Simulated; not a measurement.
# PrSi3: one candidate of a structure search, part 2 of 2

Aim: relax a trial structure of PrSi3 and see where it ends.

DFT PBE, scalar-relativistic, plane waves, PAW; 4f electrons in the core of a trivalent norm-conserving potential.

## (4) Relaxation on the finer mesh

The end of the coarse run is made exact in the group found at a tolerance of 0.06 Å and reduced to its primitive cell.

Input file input.yaml:

```yaml
crystal:
  lattice:
    - [0.0, 3.4794840232, 3.4794840232]
    - [3.4794840232, 0.0, 3.4794840232]
    - [3.4794840232, 3.4794840232, 0.0]
  atoms:
    - { symbol: Pr, position: [0.0, 0.0, 0.0] }
    - { symbol: Si, position: [0.5, 0.5, 0.5] }
    - { symbol: Si, position: [0.75, 0.75, 0.75] }
    - { symbol: Si, position: [0.25, 0.25, 0.25] }
basis:
  ecutwfc: 660
kpoints:
  mp_grid: { grid: [12, 12, 12] }
hamiltonian:
  xc: pbe
  pseudopotentials:
    kind: paw
    paw: { Pr: "pseudopotentials/pbe/nc/lanthanide_3plus/Pr.nc.paw" }
scf:
  occupations: { method: gaussian, width: 0.1 }
output:
  forces: true
  stress: true
  eigenvalues: true
relax:
  adjacent_minimum: "off"
  f_tol: 0.01
  max_steps: 80
  cell: { stress_tol: 0.05 }
```

Run with:

```sh
$ dft run input.yaml --threads 1 --pin off --max-ram 2560MiB --backend cpu --events-out ev --progress --plain --runs-dir out
```

The log of the run:

```text
Warning: RAYON_NUM_THREADS=1 ignored (pool sized by the plan → 1); use --threads N
Pr: read from a norm-conserving record beside PAW files; such a site has no one-centre terms, and under a hybrid no exact exchange with its core (scaled_semilocal), whatever hamiltonian.pseudopotentials.frozen_core_exchange says
Engine: dft, x86_64-unknown-linux-gnu
Pseudopotentials: kind: paw
Pseudopotential: Pr, nc, valence charge 11, recommended cutoff 653.07327 eV (normal), <dir>
Pseudopotential: Si, paw, valence charge 4, recommended cutoff 420 eV (normal), Si.paw
Functional definition: PBE
  parameter kappa = 0.804
  parameter beta = 0.06672455060314922
  exchange = pbe_x(kappa = kappa, mu = beta*pi^2/3)
  correlation = pbe_c(beta = beta)
Crystal: 4 atoms, lattice volume = 84.251 Å³
Basis set: ecut = 660 eV, 3287 PW (Γ), exchange–correlation on 90×90×90 points (8 copies of the dense FFT grid, shifted against one another)
Bands: 16, of which v1, the nominal top of the filled ones, is band 12 counted from 1 (11 counted from 0)
Symmetry: 48 space group operations
Space group: Fm-3m (ITA 225), of the structure as read, at distance tolerance 4.4e-5 Å
k-points: 72 of 1728
Non-local potential: Pr, projectors of the file, l = 0: 2, l = 1: 2, l = 2: 2, l = 3: 1
Non-local potential: Si, projectors of the file, l = 0: 2, l = 1: 2, l = 2: 2
PAW form: soft (Blöchl's): semilocal exchange-correlation on the pseudo side does not see the compensation charge
PAW one-centre angular grid: Si, 110 points (default); XC on 64 Gauss nodes
Initial density: superposition of atomic densities (chi_scale 0.1, normalization cell, long waves kept (reshape's long-wave potential 0.00 eV rms))
Initial wavefunctions: pseudopotential atomic-orbital guess
Functional: x = pbe(κ = 0.804, μ = 0.2195149727645171), c = pbe(β = 0.06672455060314922)
SCF iter   1: F=—  HF=-2909.192543 eV  |F-HF|=—  |Δ(HF+E_count)|=         —  Δρ=2.45e-2  dr2=1.27e0  ethr=3.10e-3  ⟨swp⟩=5.6  Hψ=6383  notcnv=0
preconditioner: auto → Kerker (q_TF=auto, 2.197 Å⁻¹)  [metal: Δε(μ)=0.020 eV  Ē_g=5.638 eV  σ=0.100 eV  W_gap=0.11  n_scr=14 (ndim 8)  ℏωp=15.7 eV  f_vac=0.000  D(μ)=4.44/eV (n_scr^D=50)]
SCF iter   2: F=—  HF=-2908.931707 eV  |F-HF|=—  |Δ(HF+E_count)|=   2.61e-1  Δρ=1.20e-2  dr2=2.79e-1  ethr=3.10e-3  ⟨swp⟩=2.1  Hψ=1886  notcnv=0  defer=2
SCF iter   3: F=—  HF=-2908.854794 eV  |F-HF|=—  |Δ(HF+E_count)|=   7.69e-2  Δρ=1.73e-3  dr2=2.94e-3  ethr=1.21e-3  ⟨swp⟩=2.6  Hψ=1870  notcnv=0  defer=3
SCF iter   4: F=—  HF=-2908.854429 eV  |F-HF|=—  |Δ(HF+E_count)|=   3.65e-4  Δρ=3.83e-4  dr2=2.81e-4  ethr=1.28e-5  ⟨swp⟩=2.1  Hψ=1875  notcnv=0  defer=2
SCF iter   5: F=—  HF=-2908.854364 eV  |F-HF|=—  |Δ(HF+E_count)|=   6.50e-5  Δρ=1.01e-4  dr2=2.13e-5  ethr=1.22e-6  ⟨swp⟩=2.2  Hψ=1793  notcnv=0  defer=2
SCF iter   6: F=—  HF=-2908.854386 eV  |F-HF|=—  |Δ(HF+E_count)|=   2.21e-5  Δρ=1.19e-5  dr2=9.59e-8  ethr=4.35e-10  ⟨swp⟩=6.1  Hψ=7089  notcnv=0
SCF iter   7: F=-2908.854386 eV  HF=-2908.854386 eV  |F-HF|=3.80e-10  |Δ(HF+E_count)|=   7.44e-9  Δρ=1.18e-6  dr2=1.40e-9  ethr=4.17e-10  ⟨swp⟩=3.0  Hψ=4692  notcnv=0
SCF 1 converged in 7 iterations: F = -2908.854386 eV  dr2 = 1.40e-9
relax step   1: F+E_penalty+E_count = -2908.85438617 eV  Δ(F+E_penalty+E_count) = +0.000e0 eV  max|allowed force component| = 5.551e-17 eV/Å  Δτ_max = 0.0000 Å  P = -0.807 GPa  Ω = 84.251 Å³  (7 SCF iters, dr2 threshold 1.00e-7 eV, accepted)
Crystal: 4 atoms, lattice volume = 82.653 Å³
Basis set: ecut = 660 eV, 3143 PW (Γ), exchange–correlation on 90×90×90 points (8 copies of the dense FFT grid, shifted against one another)
Initial density: handed on by an earlier stage of this run
Initial wavefunctions: those handed on with the density
iter 1 solved again at ethr=3.66e-6 eV; its pass at ethr=3.10e-3 eV (dr2=8.43e-4 eV) is discarded
SCF iter   1: F=—  HF=-2908.856719 eV  |F-HF|=—  |Δ(HF+E_count)|=         —  Δρ=6.49e-4  dr2=8.31e-4  ethr=3.66e-6  ⟨swp⟩=2.0  Hψ=8044  notcnv=0
preconditioner: auto → Kerker (q_TF=auto, 2.204 Å⁻¹)  [metal: Δε(μ)=0.004 eV  Ē_g=9.882 eV  σ=0.100 eV  W_gap=0.02  n_scr=14 (ndim 8)  ℏωp=18.7 eV  f_vac=0.000  D(μ)=2.94/eV (n_scr^D=14)]
SCF iter   2: F=—  HF=-2908.856543 eV  |F-HF|=—  |Δ(HF+E_count)|=   1.76e-4  Δρ=3.59e-4  dr2=2.47e-4  ethr=3.61e-6  ⟨swp⟩=1.0  Hψ=1152  notcnv=0
SCF iter   3: F=—  HF=-2908.856500 eV  |F-HF|=—  |Δ(HF+E_count)|=   4.27e-5  Δρ=4.61e-5  dr2=1.21e-6  ethr=1.08e-6  ⟨swp⟩=2.0  Hψ=1556  notcnv=0
SCF iter   4: F=-2908.856501 eV  HF=-2908.856501 eV  |F-HF|=5.94e-9  |Δ(HF+E_count)|=   4.80e-7  Δρ=8.81e-6  dr2=4.21e-8  ethr=1.74e-9  ⟨swp⟩=7.0  Hψ=6098  notcnv=0
SCF 2 converged in 4 iterations: F = -2908.856501 eV  dr2 = 4.21e-8
relax step   2: F+E_penalty+E_count = -2908.85650071 eV  Δ(F+E_penalty+E_count) = -2.115e-3 eV  max|allowed force component| = 2.591e-16 eV/Å  Δτ_max = 0.0000 Å  P = +0.406 GPa  Ω = 82.653 Å³  energy of the carried Pulay correction = +1.818e-5 eV  (4 SCF iters, dr2 threshold 4.00e-7 eV, accepted)
Crystal: 4 atoms, lattice volume = 83.181 Å³
iter 1 solved again at ethr=8.12e-7 eV; its pass at ethr=3.10e-3 eV (dr2=1.87e-4 eV) is discarded
SCF iter   1: F=—  HF=-2908.857175 eV  |F-HF|=—  |Δ(HF+E_count)|=         —  Δρ=2.13e-4  dr2=9.18e-5  ethr=8.12e-7  ⟨swp⟩=2.0  Hψ=7828  notcnv=0
preconditioner: auto → Kerker (q_TF=auto, 2.202 Å⁻¹)  [metal: Δε(μ)=0.033 eV  Ē_g=9.861 eV  σ=0.100 eV  W_gap=0.18  n_scr=14 (ndim 8)  ℏωp=18.7 eV  f_vac=0.000  D(μ)=2.93/eV (n_scr^D=14)]
SCF iter   2: F=—  HF=-2908.857155 eV  |F-HF|=—  |Δ(HF+E_count)|=   1.95e-5  Δρ=1.20e-4  dr2=2.72e-5  ethr=3.99e-7  ⟨swp⟩=1.0  Hψ=1153  notcnv=0
SCF iter   3: F=-2908.857148 eV  HF=-2908.857148 eV  |F-HF|=2.35e-8  |Δ(HF+E_count)|=   7.72e-6  Δρ=1.23e-5  dr2=9.75e-8  ethr=1.74e-9  ⟨swp⟩=5.2  Hψ=6525  notcnv=0
SCF 3 converged in 3 iterations: F = -2908.857148 eV  dr2 = 9.75e-8
relax step   3: F+E_penalty+E_count = -2908.85714775 eV  Δ(F+E_penalty+E_count) = -6.470e-4 eV  max|allowed force component| = 3.747e-16 eV/Å  Δτ_max = 0.0000 Å  P = -0.008 GPa  Ω = 83.181 Å³  energy of the carried Pulay correction = +1.214e-5 eV  (3 SCF iters, dr2 threshold 4.00e-7 eV, accepted)
Initial wavefunctions: pseudopotential atomic-orbital guess (no wavefunctions were taken with the density)
iter 1 solved again at ethr=8.42e-8 eV; its pass at ethr=3.10e-3 eV (dr2=1.94e-5 eV) is discarded
SCF iter   1: F=—  HF=-2908.857107 eV  |F-HF|=—  |Δ(HF+E_count)|=         —  Δρ=1.27e-5  dr2=9.97e-8  ethr=8.42e-8  ⟨swp⟩=3.1  Hψ=10252  notcnv=0
preconditioner: auto → Kerker (q_TF=auto, 2.202 Å⁻¹)  [metal: Δε(μ)=0.032 eV  Ē_g=9.861 eV  σ=0.100 eV  W_gap=0.18  n_scr=14 (ndim 8)  ℏωp=18.7 eV  f_vac=0.000  D(μ)=2.94/eV (n_scr^D=14)]
SCF iter   2: F=—  HF=-2908.857135 eV  |F-HF|=—  |Δ(HF+E_count)|=   2.81e-5  Δρ=7.11e-6  dr2=2.76e-8  ethr=4.34e-10  ⟨swp⟩=2.7  Hψ=1925  notcnv=0
SCF iter   3: F=—  HF=-2908.857135 eV  |F-HF|=—  |Δ(HF+E_count)|=   7.76e-9  Δρ=1.09e-6  dr2=7.02e-10  ethr=1.20e-10  ⟨swp⟩=2.9  Hψ=2032  notcnv=0
SCF iter   4: F=-2908.857135 eV  HF=-2908.857135 eV  |F-HF|=5.46e-12  |Δ(HF+E_count)|=  2.97e-10  Δρ=1.17e-7  dr2=1.09e-11  ethr=1.00e-12  ⟨swp⟩=3.5  Hψ=5418  notcnv=0
SCF 4 converged in 4 iterations: F = -2908.857135 eV  dr2 = 1.09e-11
relax step   4: F+E_penalty+E_count = -2908.85713499 eV  Δ(F+E_penalty+E_count) = +1.276e-5 eV  max|allowed force component| = 4.210e-16 eV/Å  Δτ_max = 0.0000 Å  P = -0.007 GPa  Ω = 83.181 Å³  stress off target by 7.41e-3 GPa  SCF on the basis re-selected at this cell (its energy is not comparable with the rows above)  (4 SCF iters)
basis re-selected at this cell: Δ(F+E_penalty+E_count) = +1.276e-5 eV, ΔP = +0.000 GPa vs the last step (what re-selecting the basis moved, of the pressure what is left beyond the Pulay correction that the steps carried, after the strain that the cell walked since its last selection, with what the two solves' SCF thresholds leave and, on support functions, any second-order correction that the steps lacked; it is no measure of the basis error at this ecutwfc). This SCF's stress stands 7.41e-3 GPa from its target on what of the cell is left free (relax.cell.stress_tol is 5.00e-2 GPa) and its largest allowed force component is 4.21e-16 eV/Å (relax.f_tol is 1.00e-2 eV/Å): within both
SCF converged after 4 iterations
Free energy (F): -2908.857135 eV
Harris-Foulkes:  -2908.857135 eV  (|F-HF|=5.46e-12)
Internal energy: -2908.842460 eV  (E = F + TS)
E sigma→0 (E₀):  -2908.849798 eV
Entropy (-TS):   -0.014675 eV (-3.669 meV/atom)
Fermi energy:    9.900248 eV
--- Per-component energies (eV) ---
  E_band       = -18.262307
  E_kinetic    = 349.338341
  E_local      = -457.622064  (includes V_loc(G=0)·N_el)
  E_nonlocal   = 140.645493
  E_hartree    = 134.309866
  E_xc         = -398.602760
  E_vxc        = -314.053342  (∫ρ·V_xc dr)
  E_paw        = -1535.982350  (= ΣΔE_a)
  E_vpaw       = -5.190510  (= ΣTr[D̂ρ^β])
  E_aug_tail   = 0.000005  (compensation charges beyond the density's cutoff)
  E_ewald      = -1140.928990
  E_smearing   = -0.014675  (= −TS)
  E_closure    = -0.000000  (closes the sum)
  Σ components = -2908.857135   (vs F -2908.857135, Δ=0.00e0)
--- Forces (eV/Å), atoms counted from 1 ---
  atom   1  Pr    -0.00000000     0.00000000     0.00000000
  atom   2  Si     0.00000000    -0.00000000    -0.00000000
  atom   3  Si     0.00000000     0.00000000     0.00000000
  atom   4  Si    -0.00000000     0.00000000    -0.00000000
  max |Σ_I F_I| component: 6.48e-17 eV/Å
--- Stress (GPa, compression-positive) ---
       -0.007413      -0.000000      -0.000000
       -0.000000      -0.007413       0.000000
       -0.000000      -0.000000      -0.007413
  P = ⅓ Tr σ = -0.0074 GPa (-0.074 kbar)
--- Band table (eV; the first three rows and the last of 72) ---
  k-point 0: bands = ["-26.3234", "-8.3758", "-8.3758", "-8.3758", "-0.8678", "4.8949", "6.5329", "6.5329", "6.5329", "6.7557", "8.4907", "8.4907", "8.4907", "10.1113", "10.1113", "13.1695"]
  k-point 1: bands = ["-26.3231", "-8.3891", "-8.3773", "-8.3773", "-0.7880", "4.5894", "6.3394", "6.5471", "6.5471", "6.9402", "8.3315", "8.3315", "9.0554", "10.4363", "10.4363", "12.6885"]
  k-point 2: bands = ["-26.3221", "-8.4248", "-8.3811", "-8.3811", "-0.5562", "3.9934", "5.7682", "6.5510", "6.5510", "7.7096", "8.1360", "8.1360", "10.1791", "11.1428", "11.1428", "11.7326"]
  k-point 71: bands = ["-26.3163", "-8.4940", "-8.4940", "-8.4366", "1.9365", "2.4254", "2.4254", "5.2839", "7.9550", "7.9550", "10.1918", "10.3932", "10.5274", "12.2582", "12.6026", "12.6026"]
--- Relaxed structure (3 steps of the walk, 3 accepted, 1 SCFs on fresh bases) ---
  F+E_penalty+E_count = -2908.85713499 eV   max|allowed force component| = 4.210e-16 eV/Å   (the final SCF, on the basis selected at the relaxed cell)
  cell:  # Å, volume = 83.1811 Å³
    - [-2.038148813158236e-34, 3.464694193813565, 3.464694193813565]
    - [3.464694193813565, -7.324597297287408e-35, 3.464694193813565]
    - [3.464694193813565, 3.464694193813565, -1.2419969330183e-34]
  atoms:
    - { symbol: Pr, position: [-4.7134854114344795e-35, 4.2666412286991007e-35, 4.2990734677686037e-35] }
    - { symbol: Si, position: [0.49999999999999994, 0.49999999999999994, 0.49999999999999994] }
    - { symbol: Si, position: [0.75, 0.75, 0.75] }
    - { symbol: Si, position: [0.24999999999999997, 0.24999999999999997, 0.24999999999999997] }
```

Wall time 50 s (1 thread of Intel Xeon at 2.70GHz, shared host); peak memory 0.51 GiB.

Relaxation path:

| step | E - E(step 1) (eV/cell) | largest force component (eV/Å) | pressure (GPa) | volume (Å³) |
| --- | --- | --- | --- | --- |
| 1 | 0.0000 | 0.0000 | -0.81 | 84.25 |
| 2 | -0.0021 | 0.0000 | 0.41 | 82.65 |
| 3 | -0.0028 | 0.0000 | -0.01 | 83.18 |
| 4 | -0.0027 | 0.0000 | -0.01 | 83.18 |

Step 1 is the start. Step 4 repeats the geometry before it on a plane-wave basis chosen anew for that cell, so its energy need not be comparable with the rows above.

Lengths and angles in the start's conventional setting:

|  | before | after | change |
| --- | --- | --- | --- |
| a (Å) | 6.959 | 6.929 | -0.4 % |
| b (Å) | 6.959 | 6.929 | -0.4 % |
| c (Å) | 6.959 | 6.929 | -0.4 % |
| volume (Å³/atom) | 21.06 | 20.80 | -1.3 % |
| shortest distance (Å) | 3.013 | 3.001 | -0.4 % |
| space group (0.01 Å) | Fm-3m | Fm-3m | same |

Forces and stress were held to the start's 48 operations: a distortion of lower symmetry was not tested.

## (5) Variant: preconditioner kerker_dos, mixing.algorithm anderson, mixing.beta 0.3, mixing.ndim 4, ecutwfc left out

Changes to input.yaml since step 4:

```diff
@@ -10,4 +10,2 @@
     - { symbol: Si, position: [0.25, 0.25, 0.25] }
-basis:
-  ecutwfc: 660
 kpoints:
@@ -21,6 +19,11 @@
   occupations: { method: gaussian, width: 0.1 }
+  mixing:
+    preconditioner: kerker_dos
+    algorithm: anderson
+    beta: 0.3
+    ndim: 4
 output:
   forces: true
+  eigenvalues: true
   stress: true
-  eigenvalues: true
 relax:
```

Run with:

```sh
$ dft run input.yaml --threads 1 --pin off --max-ram 2560MiB --backend cpu --events-out ev --progress --plain --runs-dir out
```

The log of the run (excerpt; [...] marks lines left out):

```text
Warning: RAYON_NUM_THREADS=1 ignored (pool sized by the plan → 1); use --threads N
Pr: read from a norm-conserving record beside PAW files; such a site has no one-centre terms, and under a hybrid no exact exchange with its core (scaled_semilocal), whatever hamiltonian.pseudopotentials.frozen_core_exchange says
[...]
[... 4 set-up lines as earlier in the session ...]
[...]
Crystal: 4 atoms, lattice volume = 84.251 Å³
Basis set: ecut = 653.07327 eV, 3143 PW (Γ), exchange–correlation on 90×90×90 points (8 copies of the dense FFT grid, shifted against one another)
Bands: 16, of which v1, the nominal top of the filled ones, is band 12 counted from 1 (11 counted from 0)
[... 1 set-up line as earlier in the session ...]
[...]
       -0.000000      -0.007398      -0.000000
       -0.000000      -0.000000      -0.007398
  P = ⅓ Tr σ = -0.0074 GPa (-0.074 kbar)
--- Band table (eV; the first three rows and the last of 72) ---
  k-point 0: bands = ["-26.3234", "-8.3759", "-8.3759", "-8.3759", "-0.8678", "4.8949", "6.5328", "6.5328", "6.5328", "6.7557", "8.4906", "8.4906", "8.4906", "10.1113", "10.1113", "13.1694"]
[...]
--- Relaxed structure (3 steps of the walk, 3 accepted, 1 SCFs on fresh bases) ---
  F+E_penalty+E_count = -2908.85712157 eV   max|allowed force component| = 3.701e-16 eV/Å   (the final SCF, on the basis selected at the relaxed cell)
  cell:  # Å, volume = 83.1812 Å³
    - [4.840603431250811e-34, 3.464694874486545, 3.464694874486545]
    - [3.464694874486545, 7.643058049343389e-35, 3.464694874486545]
    - [3.464694874486545, 3.464694874486545, -2.547686016447794e-35]
  atoms:
    - { symbol: Pr, position: [6.962120653586712e-35, -2.4071928553809136e-35, -1.3592711752240722e-34] }
    - { symbol: Si, position: [0.5, 0.5, 0.5] }
    - { symbol: Si, position: [0.75, 0.75, 0.75] }
    - { symbol: Si, position: [0.25, 0.25, 0.25] }
```

Wall time 49 s (1 thread of Intel Xeon at 2.70GHz, shared host); peak memory 0.5 GiB.

```tsv
run	ending	energy change	pressure (GPa)	gap (eV)	force (eV/Å)	cycles	time
step 4	converged	0	0.0	0.00	0.00	-	50 s
variant	converged	0.0 meV/atom	0.0	0.00	0.00	-	49 s
```

Changing the mixing and cutoff leaves the energy as it was (0.0 meV/atom).

## (6) Results

The summary covers parts 1 to 2. Changes of volume or cell count from the first structure of part 1.

| quantity | value |
| --- | --- |
| symmetry at the end (tolerance 0.05 Å) | space group Fm-3m (No. 225) |
| conventional cell | a = 6.929 Å, b = 6.929 Å, c = 6.929 Å, α = 90.00°, β = 90.00°, γ = 90.00° |
| volume | 20.80 Å³/atom |
| energy over the elements | +0.28 eV/atom |
| gap on the mesh | none (metal) |

**Reading.** The space group Fm-3m (No. 225) is kept, and the volume per atom shrinks by 12.5 % from the first guess. With a positive formation energy it can't be a ground state. No finished test with a distortion of lower symmetry is shown, so the end may be a saddle point. The runs treat Pr without spin-orbit coupling. The lanthanide's 4f electrons sit in the core of its potential, so it is trivalent by construction and shows no f bands or moments.

